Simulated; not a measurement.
# ZrSiH3 (doublet): PBE, r2SCAN, PBE0, B3LYP, CAM-B3LYP over vertical spin and charge gaps and displaced geometries, def2-SVP

Aim: run ZrSiH3 (doublet) with these functionals over vertical spin and charge gaps and displaced geometries, and hold them against the top wave-function level at the same points.

Computed with an electronic-structure code, Gaussian basis. Level: def2-SVP, all electrons in the functionals.

The runs, in order: PBE, r2SCAN, PBE0, B3LYP, CAM-B3LYP, at charge 0, doublet; charge 0, quartet; charge 1, singlet; charge 1, triplet; displaced geometry v1; displaced geometry v2 (not every functional at every point).

27 further runs of the same task are left out: 11 that didn't finish, 16 set aside as unsound or not needed.

## (1) What is computed

The geometry is a PBE0/def2-TZVP stationary point (not a proven minimum). No spin-orbit coupling is included. Elements past krypton take def2 core potentials.

5 atoms, charge 0, spin multiplicity 2.

Atoms are counted from 1 here; the program's logs count them from 0.

Bond lengths: Zr1–Si2 2.696 Å, Si2–H3 1.502 Å, Si2–H4 1.499 Å, Si2–H5 1.499 Å. Angles: Zr1–Si2–H3 108.5°, Zr1–Si2–H4 115.3°, Zr1–Si2–H5 115.3°, H3–Si2–H4 105.6°, H3–Si2–H5 105.6°, H4–Si2–H5 105.6°.

No dispersion term is added. B3LYP takes the VWN-RPA correlation.

The geometry shown and the zero of energy belong to the point charge 0, doublet. The yardstick, UCCSD(T), and other wave-function levels (R restricted, U unrestricted, valence and pair active spaces) come from earlier runs.

## (2) PBE, charge 0, doublet

File in.yaml:

```yaml
crystal:
  periodic: [false, false, false]
  atoms:
    - {symbol: Zr, position_ang: [0.000228, 0.000000, 0.700135]}
    - {symbol: Si, position_ang: [0.003895, 0.000000, -1.996032]}
    - {symbol: H, position_ang: [-1.420000, 0.000000, -2.475091]}
    - {symbol: H, position_ang: [0.645437, 1.194272, -2.636447]}
    - {symbol: H, position_ang: [0.645437, -1.194272, -2.636447]}
basis:
  gaussian: {orbitals: def2-SVP}
magnetization: {spin_polarized: true, initial_magnetization: 1}
hamiltonian: {xc: {name: PBE}}
output: {orbitals: {seedname: orbitals}}
```

On the command line:

```bash
dft run in.yaml --threads 1 --pin off --events-out ev --progress --plain --max-ram 2393MiB
```

The log of the run, cut to the lines that bear on the results:

```text
Functional definition: PBE
  name "PBE"
  cite "Perdew, Burke & Ernzerhof, Phys. Rev. Lett. 77, 3865 (1996) doi:10.1103/PhysRevLett.77.3865"
  parent pbe
[...]
648 factors; their error is unknown
[...]
mean field -9195.92922531 eV, -337.9441658054 hartree, gradient 4.3e-6 eV, S^2 1.594203; 31 other end points of the search recorded, 0 dependent functions left out
reference -9195.92926878 eV, -337.9441674028 hartree; 15, 14 occupied and 49, 50 virtual orbitals, 648 factors
Total energy: -9195.92926878 eV, -337.9441674028 hartree
```

It took 87 s on 1 thread of Arm Neoverse V2, shared host.

From the report: ⟨S²⟩ of the determinant 1.594 (pure doublet: 0.75). The determinant is far from a pure spin state, so its energy mixes those of several spin states (harmless only where they are near-degenerate, as at dissociation).

## (3) PBE, charge 0, quartet

in.yaml: that of step 2 with these lines changed.

```diff
@@ -10,3 +10,3 @@
   gaussian: {orbitals: def2-SVP}
-magnetization: {spin_polarized: true, initial_magnetization: 1}
+magnetization: {spin_polarized: true, initial_magnetization: 3}
 hamiltonian: {xc: {name: PBE}}
```

The command is unchanged.

The log of the run, cut to the lines that bear on the results:

```text
Functional definition: PBE
  name "PBE"
  cite "Perdew, Burke & Ernzerhof, Phys. Rev. Lett. 77, 3865 (1996) doi:10.1103/PhysRevLett.77.3865"
  parent pbe
[...]
648 factors; their error is unknown
[...]
mean field -9196.14184597 eV, -337.9519794706 hartree, gradient 8.6e-6 eV, S^2 3.756812; 11 other end points of the search recorded, 0 dependent functions left out
reference -9196.14189470 eV, -337.9519812615 hartree; 16, 13 occupied and 48, 51 virtual orbitals, 648 factors
Total energy: -9196.14189470 eV, -337.9519812615 hartree
```

Wall time 30 s (1 thread of Arm Neoverse V2, shared host).

From the report: ⟨S²⟩ of the determinant 3.757 (pure quartet: 3.75).

From charge 0, doublet: -0.213 eV.

## (4) PBE, charge 1, singlet

in.yaml: that of step 3 with these lines changed.

```diff
@@ -10,3 +10,4 @@
   gaussian: {orbitals: def2-SVP}
-magnetization: {spin_polarized: true, initial_magnetization: 3}
+total_charge: 1
+magnetization: {spin_polarized: true, initial_magnetization: 0}
 hamiltonian: {xc: {name: PBE}}
```

The command is unchanged.

The log of the run, cut to the lines that bear on the results:

```text
Functional definition: PBE
  name "PBE"
  cite "Perdew, Burke & Ernzerhof, Phys. Rev. Lett. 77, 3865 (1996) doi:10.1103/PhysRevLett.77.3865"
  parent pbe
[...]
648 factors; their error is unknown
[...]
mean field -9189.22518913 eV, -337.6977970200 hartree, gradient 4.9e-6 eV, S^2 1.000144; 17 other end points of the search recorded, 0 dependent functions left out
reference -9189.22523146 eV, -337.6977985756 hartree; 14, 14 occupied and 50, 50 virtual orbitals, 648 factors
Total energy: -9189.22523146 eV, -337.6977985756 hartree
```

Run time: 75 s. Hardware: 1 thread of Arm Neoverse V2, shared host.

From the report: ⟨S²⟩ of the determinant 1.000 (pure singlet: 0.00). The determinant is far from a pure spin state, so its energy mixes those of several spin states (harmless only where they are near-degenerate, as at dissociation).

From charge 0, doublet: +6.704 eV.

## (5) PBE, charge 1, triplet

in.yaml: that of step 4 with these lines changed.

```diff
@@ -11,3 +11,3 @@
 total_charge: 1
-magnetization: {spin_polarized: true, initial_magnetization: 0}
+magnetization: {spin_polarized: true, initial_magnetization: 2}
 hamiltonian: {xc: {name: PBE}}
```

Launched as before.

The log of the run, cut to the lines that bear on the results:

```text
Functional definition: PBE
  name "PBE"
  cite "Perdew, Burke & Ernzerhof, Phys. Rev. Lett. 77, 3865 (1996) doi:10.1103/PhysRevLett.77.3865"
  parent pbe
[...]
648 factors; their error is unknown
[...]
mean field -9189.40807593 eV, -337.7045179860 hartree, gradient 8.6e-6 eV, S^2 2.007342; 13 other end points of the search recorded, 0 dependent functions left out
reference -9189.40812202 eV, -337.7045196796 hartree; 15, 13 occupied and 49, 51 virtual orbitals, 648 factors
Total energy: -9189.40812202 eV, -337.7045196796 hartree
```

Wall time 78 s (1 thread of Arm Neoverse V2, shared host).

From the report: ⟨S²⟩ of the determinant 2.007 (pure triplet: 2.00).

From charge 0, doublet: +6.521 eV.

## (6) PBE, displaced geometry v1

File in.yaml:

```yaml
crystal:
  periodic: [false, false, false]
  atoms:
    - {symbol: Zr, position_ang: [0.001297, 0.003541, 0.703957]}
    - {symbol: Si, position_ang: [0.004131, -0.012602, -2.003363]}
    - {symbol: H, position_ang: [-1.371800, 0.046708, -2.525035]}
    - {symbol: H, position_ang: [0.590860, 1.178166, -2.656589]}
    - {symbol: H, position_ang: [0.548475, -1.194200, -2.708078]}
basis:
  gaussian: {orbitals: def2-SVP}
magnetization: {spin_polarized: true, initial_magnetization: 1}
hamiltonian: {xc: {name: PBE}}
output: {orbitals: {seedname: orbitals}}
```

Launched as before.

The log of the run, cut to the lines that bear on the results:

```text
Functional definition: PBE
  name "PBE"
  cite "Perdew, Burke & Ernzerhof, Phys. Rev. Lett. 77, 3865 (1996) doi:10.1103/PhysRevLett.77.3865"
  parent pbe
[...]
648 factors; their error is unknown
[...]
mean field -9195.86466407 eV, -337.9417932235 hartree, gradient 7.5e-6 eV, S^2 1.600324; 20 other end points of the search recorded, 0 dependent functions left out
reference -9195.86470719 eV, -337.9417948084 hartree; 15, 14 occupied and 49, 50 virtual orbitals, 648 factors
Total energy: -9195.86470719 eV, -337.9417948084 hartree
```

It took 41 s on 1 thread of Arm Neoverse V2, shared host.

From the report: ⟨S²⟩ of the determinant 1.600 (pure doublet: 0.75). The determinant is far from a pure spin state, so its energy mixes those of several spin states (harmless only where they are near-degenerate, as at dissociation).

From charge 0, doublet: +0.065 eV.

## (7) PBE, displaced geometry v2

File in.yaml:

```yaml
crystal:
  periodic: [false, false, false]
  atoms:
    - {symbol: Zr, position_ang: [0.039741, -0.000260, 0.697936]}
    - {symbol: Si, position_ang: [-0.121466, 0.008114, -1.986637]}
    - {symbol: H, position_ang: [-1.468741, -0.024310, -2.473876]}
    - {symbol: H, position_ang: [0.679805, 1.114693, -2.617018]}
    - {symbol: H, position_ang: [0.576746, -1.292985, -2.719902]}
basis:
  gaussian: {orbitals: def2-SVP}
magnetization: {spin_polarized: true, initial_magnetization: 1}
hamiltonian: {xc: {name: PBE}}
output: {orbitals: {seedname: orbitals}}
```

Launched as before.

The log of the run, cut to the lines that bear on the results:

```text
Functional definition: PBE
  name "PBE"
  cite "Perdew, Burke & Ernzerhof, Phys. Rev. Lett. 77, 3865 (1996) doi:10.1103/PhysRevLett.77.3865"
  parent pbe
[...]
648 factors; their error is unknown
[...]
mean field -9195.73621774 eV, -337.9370729081 hartree, gradient 8.3e-6 eV, S^2 1.596709; 20 other end points of the search recorded, 0 dependent functions left out
reference -9195.73626130 eV, -337.9370745089 hartree; 15, 14 occupied and 49, 50 virtual orbitals, 648 factors
Total energy: -9195.73626130 eV, -337.9370745089 hartree
```

Wall time 42 s (1 thread of Arm Neoverse V2, shared host).

From the report: ⟨S²⟩ of the determinant 1.597 (pure doublet: 0.75). The determinant is far from a pure spin state, so its energy mixes those of several spin states (harmless only where they are near-degenerate, as at dissociation).

From charge 0, doublet: +0.193 eV.

## (8) r2SCAN, charge 0, doublet

File in.yaml:

```yaml
crystal:
  periodic: [false, false, false]
  atoms:
    - {symbol: Zr, position_ang: [0.000228, 0.000000, 0.700135]}
    - {symbol: Si, position_ang: [0.003895, 0.000000, -1.996032]}
    - {symbol: H, position_ang: [-1.420000, 0.000000, -2.475091]}
    - {symbol: H, position_ang: [0.645437, 1.194272, -2.636447]}
    - {symbol: H, position_ang: [0.645437, -1.194272, -2.636447]}
basis:
  gaussian: {orbitals: def2-SVP}
magnetization: {spin_polarized: true, initial_magnetization: 1}
hamiltonian: {xc: {name: r2SCAN}}
```

Launched as before.

The log of the run, cut to the lines that bear on the results:

```text
Functional definition: r2SCAN
  name "r2SCAN"
  cite "Furness, Kaplan, Ning, Perdew & Sun, J. Phys. Chem. Lett. 11, 8208 (2020) doi:10.1021/acs.jpclett.0c02405"
  cite "Furness, Kaplan, Ning, Perdew & Sun, J. Phys. Chem. Lett. 11, 9248 (2020) doi:10.1021/acs.jpclett.0c03077"
  parent r2scan
[...]
648 factors; their error is unknown
[...]
mean field -9199.80963972 eV, -338.0867684048 hartree, gradient 3.9e-6 eV, S^2 1.663159; 17 other end points of the search recorded, 0 dependent functions left out
reference -9199.80966631 eV, -338.0867693820 hartree; 15, 14 occupied and 49, 50 virtual orbitals, 648 factors
Total energy: -9199.80966631 eV, -338.0867693820 hartree
```

Wall time 2.9 min (1 thread of Arm Neoverse V2, shared host).

From the report: ⟨S²⟩ of the determinant 1.663 (pure doublet: 0.75). The determinant is far from a pure spin state, so its energy mixes those of several spin states (harmless only where they are near-degenerate, as at dissociation).

## (9) r2SCAN, charge 0, quartet

in.yaml: that of step 8 with these lines changed.

```diff
@@ -10,3 +10,4 @@
   gaussian: {orbitals: def2-SVP}
-magnetization: {spin_polarized: true, initial_magnetization: 1}
+magnetization: {spin_polarized: true, initial_magnetization: 3}
 hamiltonian: {xc: {name: r2SCAN}}
+output: {forces: true}
```

Same command.

The log of the run:

```text
Functional definition: r2SCAN
  name "r2SCAN"
  cite "Furness, Kaplan, Ning, Perdew & Sun, J. Phys. Chem. Lett. 11, 8208 (2020) doi:10.1021/acs.jpclett.0c02405"
  cite "Furness, Kaplan, Ning, Perdew & Sun, J. Phys. Chem. Lett. 11, 9248 (2020) doi:10.1021/acs.jpclett.0c03077"
  parent r2scan
  parameter k0 = 0.174
  parameter k1 = 0.065
  parameter a1 = 4.9479
  exchange = r2scan_x(k0 = k0, k1 = k1, a1 = a1)
  correlation = r2scan_c
648 factors; their error is unknown
mean field evaluation 1: about -9196.9836 eV, gradient 1.6e1 eV
mean field evaluation 2: about -9186.8837 eV, gradient 3.4e1 eV
mean field evaluation 4: about -9199.9703 eV, gradient 3.8e0 eV
mean field evaluation 8: about -9200.1490 eV, gradient 6.4e-2 eV
mean field evaluation 16: about -9200.1028 eV, gradient 3.7e-3 eV
mean field evaluation 32: about -9200.1028 eV, gradient 1.2e-5 eV
mean field evaluation 64: about -9200.0083 eV, gradient 4.5e-2 eV
mean field evaluation 96: about -9199.9971 eV, gradient 2.8e-1 eV
mean field evaluation 128: about -9199.8862 eV, gradient 3.4e0 eV
mean field evaluation 160: about -9199.8934 eV, gradient 1.5e-1 eV
mean field -9200.10281215 eV, -338.0975422927 hartree, gradient 1.8e-6 eV, S^2 3.763911; 16 other end points of the search recorded, 0 dependent functions left out
the calculation of the forces begins
reference -9200.10283602 eV, -338.0975431699 hartree; 16, 13 occupied and 48, 51 virtual orbitals, 648 factors
Total energy: -9200.10283602 eV, -338.0975431699 hartree
Atom 0 at     0.000228     0.000000     0.700135 Å, force     0.021858    -0.000000     0.122198 eV/Å
Atom 1 at     0.003895     0.000000    -1.996032 Å, force    -0.007566    -0.000000     0.130963 eV/Å
Atom 2 at    -1.420000     0.000000    -2.475091 Å, force    -0.127227    -0.000000    -0.101877 eV/Å
Atom 3 at     0.645437     1.194272    -2.636447 Å, force     0.056467     0.120719    -0.075642 eV/Å
Atom 4 at     0.645437    -1.194272    -2.636447 Å, force     0.056467    -0.120719    -0.075642 eV/Å
Dipole moment:     0.001024    -0.000000     0.887588 e Å
```

It took 82 s on 1 thread of Arm Neoverse V2, shared host.

From the report: ⟨S²⟩ of the determinant 3.764 (pure quartet: 3.75).

From charge 0, doublet: -0.293 eV.

## (10) r2SCAN, charge 1, singlet

in.yaml: that of step 9 with these lines changed.

```diff
@@ -10,3 +10,4 @@
   gaussian: {orbitals: def2-SVP}
-magnetization: {spin_polarized: true, initial_magnetization: 3}
+total_charge: 1
+magnetization: {spin_polarized: true, initial_magnetization: 0}
 hamiltonian: {xc: {name: r2SCAN}}
```

Same command.

The log of the run:

```text
Functional definition: r2SCAN
  name "r2SCAN"
  cite "Furness, Kaplan, Ning, Perdew & Sun, J. Phys. Chem. Lett. 11, 8208 (2020) doi:10.1021/acs.jpclett.0c02405"
  cite "Furness, Kaplan, Ning, Perdew & Sun, J. Phys. Chem. Lett. 11, 9248 (2020) doi:10.1021/acs.jpclett.0c03077"
  parent r2scan
  parameter k0 = 0.174
  parameter k1 = 0.065
  parameter a1 = 4.9479
  exchange = r2scan_x(k0 = k0, k1 = k1, a1 = a1)
  correlation = r2scan_c
648 factors; their error is unknown
mean field evaluation 1: about -9185.1714 eV, gradient 2.6e1 eV
mean field evaluation 2: about -8979.3722 eV, gradient 1.2e2 eV
mean field evaluation 4: about -9191.0796 eV, gradient 8.0e0 eV
mean field evaluation 8: about -9191.3391 eV, gradient 5.9e0 eV
mean field evaluation 16: about -9191.8715 eV, gradient 1.5e-1 eV
mean field evaluation 32: about -9193.0727 eV, gradient 1.2e-2 eV
mean field evaluation 64: about -9193.0757 eV, gradient 8.6e-6 eV
mean field evaluation 96: about -9192.9822 eV, gradient 1.5e-1 eV
mean field evaluation 128: about -9192.9393 eV, gradient 2.7e-1 eV
mean field evaluation 160: about -9193.0751 eV, gradient 2.1e-5 eV
mean field evaluation 192: about -9192.7847 eV, gradient 4.0e0 eV
mean field evaluation 224: about -9193.0705 eV, gradient 3.4e-1 eV
mean field evaluation 256: about -9193.0756 eV, gradient 6.4e-2 eV
mean field evaluation 288: about -9193.0748 eV, gradient 2.6e-2 eV
mean field evaluation 320: about -9193.0470 eV, gradient 1.6e-1 eV
mean field evaluation 352: about -9193.0705 eV, gradient 1.3e-1 eV
mean field -9193.07566896 eV, -337.8392995439 hartree, gradient 8.6e-6 eV, S^2 1.002557; 16 other end points of the search recorded, 0 dependent functions left out
the calculation of the forces begins
reference -9193.07568377 eV, -337.8393000880 hartree; 14, 14 occupied and 50, 50 virtual orbitals, 648 factors
WARN: the results are in doubt because the forces break the atoms' symmetry
Total energy: -9193.07568377 eV, -337.8393000880 hartree
Atom 0 at     0.000228     0.000000     0.700135 Å, force     0.013545    -0.009487    -0.100515 eV/Å
Atom 1 at     0.003895     0.000000    -1.996032 Å, force    -0.021572     0.046317    -0.766805 eV/Å
Atom 2 at    -1.420000     0.000000    -2.475091 Å, force    -0.113667    -0.008696     0.263263 eV/Å
Atom 3 at     0.645437     1.194272    -2.636447 Å, force     0.058489     0.105169     0.300607 eV/Å
Atom 4 at     0.645437    -1.194272    -2.636447 Å, force     0.063206    -0.133303     0.303450 eV/Å
Dipole moment:     0.018454     0.021250     0.998371 e Å
In doubt: the forces break the atoms' symmetry
```

Run time: 3.4 min. Hardware: 1 thread of Arm Neoverse V2, shared host.

From the report: ⟨S²⟩ of the determinant 1.003 (pure singlet: 0.00). The determinant is far from a pure spin state, so its energy mixes those of several spin states (harmless only where they are near-degenerate, as at dissociation). Mind the lines of doubt at the end of the log.

From charge 0, doublet: +6.734 eV.

## (11) r2SCAN, charge 1, triplet

in.yaml: that of step 10 with these lines changed.

```diff
@@ -11,4 +11,3 @@
 total_charge: 1
-magnetization: {spin_polarized: true, initial_magnetization: 0}
+magnetization: {spin_polarized: true, initial_magnetization: 2}
 hamiltonian: {xc: {name: r2SCAN}}
-output: {forces: true}
```

Same command.

The log of the run, cut to the lines that bear on the results:

```text
Functional definition: r2SCAN
  name "r2SCAN"
  cite "Furness, Kaplan, Ning, Perdew & Sun, J. Phys. Chem. Lett. 11, 8208 (2020) doi:10.1021/acs.jpclett.0c02405"
  cite "Furness, Kaplan, Ning, Perdew & Sun, J. Phys. Chem. Lett. 11, 9248 (2020) doi:10.1021/acs.jpclett.0c03077"
  parent r2scan
[...]
648 factors; their error is unknown
[...]
mean field -9193.29644597 eV, -337.8474129493 hartree, gradient 6.1e-6 eV, S^2 2.012657; 16 other end points of the search recorded, 0 dependent functions left out
reference -9193.29646164 eV, -337.8474135250 hartree; 15, 13 occupied and 49, 51 virtual orbitals, 648 factors
Total energy: -9193.29646164 eV, -337.8474135250 hartree
```

Wall time 3.7 min (1 thread of Arm Neoverse V2, shared host).

From the report: ⟨S²⟩ of the determinant 2.013 (pure triplet: 2.00).

From charge 0, doublet: +6.513 eV.

## (12) r2SCAN, displaced geometry v1

File in.yaml:

```yaml
crystal:
  periodic: [false, false, false]
  atoms:
    - {symbol: Zr, position_ang: [0.001297, 0.003541, 0.703957]}
    - {symbol: Si, position_ang: [0.004131, -0.012602, -2.003363]}
    - {symbol: H, position_ang: [-1.371800, 0.046708, -2.525035]}
    - {symbol: H, position_ang: [0.590860, 1.178166, -2.656589]}
    - {symbol: H, position_ang: [0.548475, -1.194200, -2.708078]}
basis:
  gaussian: {orbitals: def2-SVP}
magnetization: {spin_polarized: true, initial_magnetization: 1}
hamiltonian: {xc: {name: r2SCAN}}
```

Same command.

The log of the run, cut to the lines that bear on the results:

```text
Functional definition: r2SCAN
  name "r2SCAN"
  cite "Furness, Kaplan, Ning, Perdew & Sun, J. Phys. Chem. Lett. 11, 8208 (2020) doi:10.1021/acs.jpclett.0c02405"
  cite "Furness, Kaplan, Ning, Perdew & Sun, J. Phys. Chem. Lett. 11, 9248 (2020) doi:10.1021/acs.jpclett.0c03077"
  parent r2scan
[...]
648 factors; their error is unknown
[...]
mean field -9199.75951129 eV, -338.0849262190 hartree, gradient 2.5e-6 eV, S^2 1.667089; 20 other end points of the search recorded, 0 dependent functions left out
reference -9199.75953775 eV, -338.0849271914 hartree; 15, 14 occupied and 49, 50 virtual orbitals, 648 factors
Total energy: -9199.75953775 eV, -338.0849271914 hartree
```

Wall time 93 s (1 thread of Arm Neoverse V2, shared host).

From the report: ⟨S²⟩ of the determinant 1.667 (pure doublet: 0.75). The determinant is far from a pure spin state, so its energy mixes those of several spin states (harmless only where they are near-degenerate, as at dissociation).

From charge 0, doublet: +0.050 eV.

## (13) r2SCAN, displaced geometry v2

File in.yaml:

```yaml
crystal:
  periodic: [false, false, false]
  atoms:
    - {symbol: Zr, position_ang: [0.039741, -0.000260, 0.697936]}
    - {symbol: Si, position_ang: [-0.121466, 0.008114, -1.986637]}
    - {symbol: H, position_ang: [-1.468741, -0.024310, -2.473876]}
    - {symbol: H, position_ang: [0.679805, 1.114693, -2.617018]}
    - {symbol: H, position_ang: [0.576746, -1.292985, -2.719902]}
basis:
  gaussian: {orbitals: def2-SVP}
magnetization: {spin_polarized: true, initial_magnetization: 1}
hamiltonian: {xc: {name: r2SCAN}}
```

Launched as before.

The log of the run, cut to the lines that bear on the results:

```text
Functional definition: r2SCAN
  name "r2SCAN"
  cite "Furness, Kaplan, Ning, Perdew & Sun, J. Phys. Chem. Lett. 11, 8208 (2020) doi:10.1021/acs.jpclett.0c02405"
  cite "Furness, Kaplan, Ning, Perdew & Sun, J. Phys. Chem. Lett. 11, 9248 (2020) doi:10.1021/acs.jpclett.0c03077"
  parent r2scan
[...]
648 factors; their error is unknown
[...]
mean field -9199.60236512 eV, -338.0791512038 hartree, gradient 9.2e-6 eV, S^2 1.665246; 20 other end points of the search recorded, 0 dependent functions left out
reference -9199.60239183 eV, -338.0791521854 hartree; 15, 14 occupied and 49, 50 virtual orbitals, 648 factors
Total energy: -9199.60239183 eV, -338.0791521854 hartree
```

It took 80 s on 1 thread of Arm Neoverse V2, shared host.

From the report: ⟨S²⟩ of the determinant 1.665 (pure doublet: 0.75). The determinant is far from a pure spin state, so its energy mixes those of several spin states (harmless only where they are near-degenerate, as at dissociation).

From charge 0, doublet: +0.207 eV.

(Part 1 of 3 ends here.)
